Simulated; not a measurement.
# WNH₂+ (septet): inputs that go wrong at a displaced geometry (v1)

2 inputs are run for WNH₂+ (septet) as typed; the log has to tell whether the result can be used and what must change.

Method: the settings change from run to run; program: unnamed code, Gaussian basis.

23 further runs of the same task are left out: 10 for a known fault of the program, 6 that didn't finish, 7 set aside as unsound or not needed.

## Step 1: The geometry

The geometry is a PBE0/def2-TZVP stationary point (not a proven minimum) with its atoms shifted at random (size 0.040 Å). No spin-orbit coupling is included. Elements past krypton take def2 core potentials.

4 atoms, charge 1, spin multiplicity 7.

Atoms are counted from 1 here; the program's logs count them from 0.

Bond lengths: W1–N2 2.205 Å, N2–H3 1.097 Å, N2–H4 1.035 Å. Angles: W1–N2–H3 124.5°, W1–N2–H4 125.7°, H3–N2–H4 109.8°.

## Step 2: Try 1

in.yaml

```yaml
crystal:
  periodic: [false, false, false]
  atoms:
    - {symbol: W, position_ang: [0.000053, 0.000536, 0.096801]}
    - {symbol: N, position_ang: [-0.000387, -0.008007, -1.069850]}
    - {symbol: H, position_ang: [0.024995, 0.467407, -1.402248]}
    - {symbol: H, position_ang: [-0.029394, -0.453888, -1.386476]}
basis:
  gaussian: {orbitals: def2-SVP}
total_charge: 1
magnetization: {spin_polarized: true, initial_magnetization: 6}
hamiltonian: {xc: {name: r2SCAN}}
correlation: {method: bccd, electrons: outside_noble_gas, diis_vectors: 1}
```

Run with:

```
$ dft run in.yaml --threads 1 --pin off --events-out ev --progress --plain --max-ram 2393MiB
```

What it wrote, shortened:

```text
Functional definition: r2SCAN
  name "r2SCAN"
  cite "Furness, Kaplan, Ning, Perdew & Sun, J. Phys. Chem. Lett. 11, 8208 (2020) doi:10.1021/acs.jpclett.0c02405"
  cite "Furness, Kaplan, Ning, Perdew & Sun, J. Phys. Chem. Lett. 11, 9248 (2020) doi:10.1021/acs.jpclett.0c03077"
  parent r2scan
[...]
559 factors; integrals over basis functions are off by at most 7.1e-4 eV
[...]
mean field -3267.45519327 eV, -120.0767635920 hartree, gradient 5.4e-6 eV, S^2 12.001735; 2 other end points of the search recorded, 0 dependent functions left out
5 core orbitals not correlated: weight in the atoms' cores, before any rotation towards them, 0.890 or more for the frozen orbitals, at most 0.064 for the correlated occupied ones
reference -3241.50327079 eV, -119.1230480317 hartree; 9, 3 occupied and 42, 48 virtual orbitals, 559 factors
second order -5.52505573 eV of doubles, -0.13322415 eV of singles
cycle   1  -5.81846195 eV  change   -1.6e-1 eV  update   3.5e-2
[...]
cycle  14  -5.90076946 eV  change   -2.7e-6 eV  update   8.5e-6
Total energy: -3247.40404025 eV, -119.3398973096 hartree
```

Wall time 9 s (1 thread of Arm Neoverse V1, shared host).

**Diagnosis.** The run converged, which proves nothing about the input. The coordinates are scaled by the bohr-ångström factor. The shortest distance is 0.55 Å, against 1.03 Å in the geometry of step 1. Its energy belongs to another geometry. Fix: restore the coordinates in ångström.

## Step 3: Try 2

in.yaml

```yaml
crystal:
  periodic: [false, false, false]
  atoms:
    - {symbol: W, position_ang: [0.000101, 0.001013, 0.182920]}
    - {symbol: N, position_ang: [-0.000732, -0.015130, -2.021636]}
    - {symbol: H, position_ang: [0.047232, 0.883234, -2.649750]}
    - {symbol: H, position_ang: [-0.055545, -0.857688, -2.619948]}
basis:
  gaussian: {orbitals: def2-SVP}
total_charge: 1
magnetization: {spin_polarized: false, initial_magnetization: 6}
correlation: {method: fic_mrcisd_q, electrons: all}
output: {forces: true}
```

The command is unchanged.

What it wrote:

```text
Error: this correlation method needs an active space: name one as the reference
```

Run time: 0.03 s. Hardware: 1 thread of Arm Neoverse V1, shared host.

**Diagnosis.** The run was refused. This method needs an active space and has none. To mend it, add an active_space block.

## Step 4: Summary

```
try                    level      ended                                                   cause    time
  1            BCCD/def2-SVP  converged  the coordinates are scaled by the bohr-ångström factor     9 s
  2  'fic_mrcisd_q'/def2-SVP    refused          this method needs an active space and has none  0.03 s
```

1 converged, 1 refused. The input that converges on a wrong geometry or spin is the dangerous one: no error points at it, so geometry and ⟨S²⟩ have to be checked.
